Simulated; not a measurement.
# GaP: the cost of one run

Computed with an electronic-structure code (DFT PBEsol, scalar-relativistic, plane waves, PAW, unless a step's input says otherwise).

2 further runs of the same task are left out: 1 that didn't finish, 1 set aside as unsound or not needed.

## Step 1: The starting structure

It takes space group F-43m (No. 216, cubic). The conventional cell has a = 5.451 Å, b = 5.451 Å, c = 5.451 Å, α = 90.00°, β = 90.00°, γ = 90.00°. Around Ga (site symmetry -43m) lie 4 P at 2.36 Å. Around P (site symmetry -43m) lie 4 Ga at 2.36 Å.

Coordinates:

```
Ga P
1.0
     0.00000    2.72525    2.72525
     2.72525    0.00000    2.72525
     2.72525    2.72525    0.00000
Ga P
1 1
Direct
  0.00000 0.00000 0.00000
  0.75000 0.75000 0.75000
```

The structure comes from the Crystallography Open Database.

## Step 2: A random distortion, cell strained

Against the listed cell: strain xx, yy, zz, yz, xz, xy = +0.9, +0.9, +1.0, -0.7, +0.7, -1.0 %; atoms moved by 0.10 Å root mean square, at most 0.10 Å.

The input, input.yaml:

```yaml
crystal:
  lattice:
    - [-0.008557285, 2.732390155, 2.7331259725]
    - [2.767273355, -0.045511675, 2.7700803625]
    - [2.72132564, 2.72339683, 0.00043604]
  atoms:
    - { symbol: Ga, position: [0.0022823594, -0.0231318228, -0.0067333272] }
    - { symbol: P, position: [0.7477176406, 0.7731318228, 0.7567333272] }
basis:
  ecutwfc: 420
kpoints:
  mp_grid: { grid: [8, 8, 8] }
hamiltonian:
  xc: pbesol
scf:
  occupations: { method: gaussian, width: 0.02 }
output:
  forces: true
  stress: true
  eigenvalues: true
```

Command:

```console
$ dft run input.yaml --threads 1 --pin off --max-ram 1331MiB --backend cpu --events-out ev --progress --plain --runs-dir out
```

Q: Estimate wall time and peak memory on 1 thread of an x86-64 CPU, shared host.

About 24 s, with a peak of 0.47 GiB.
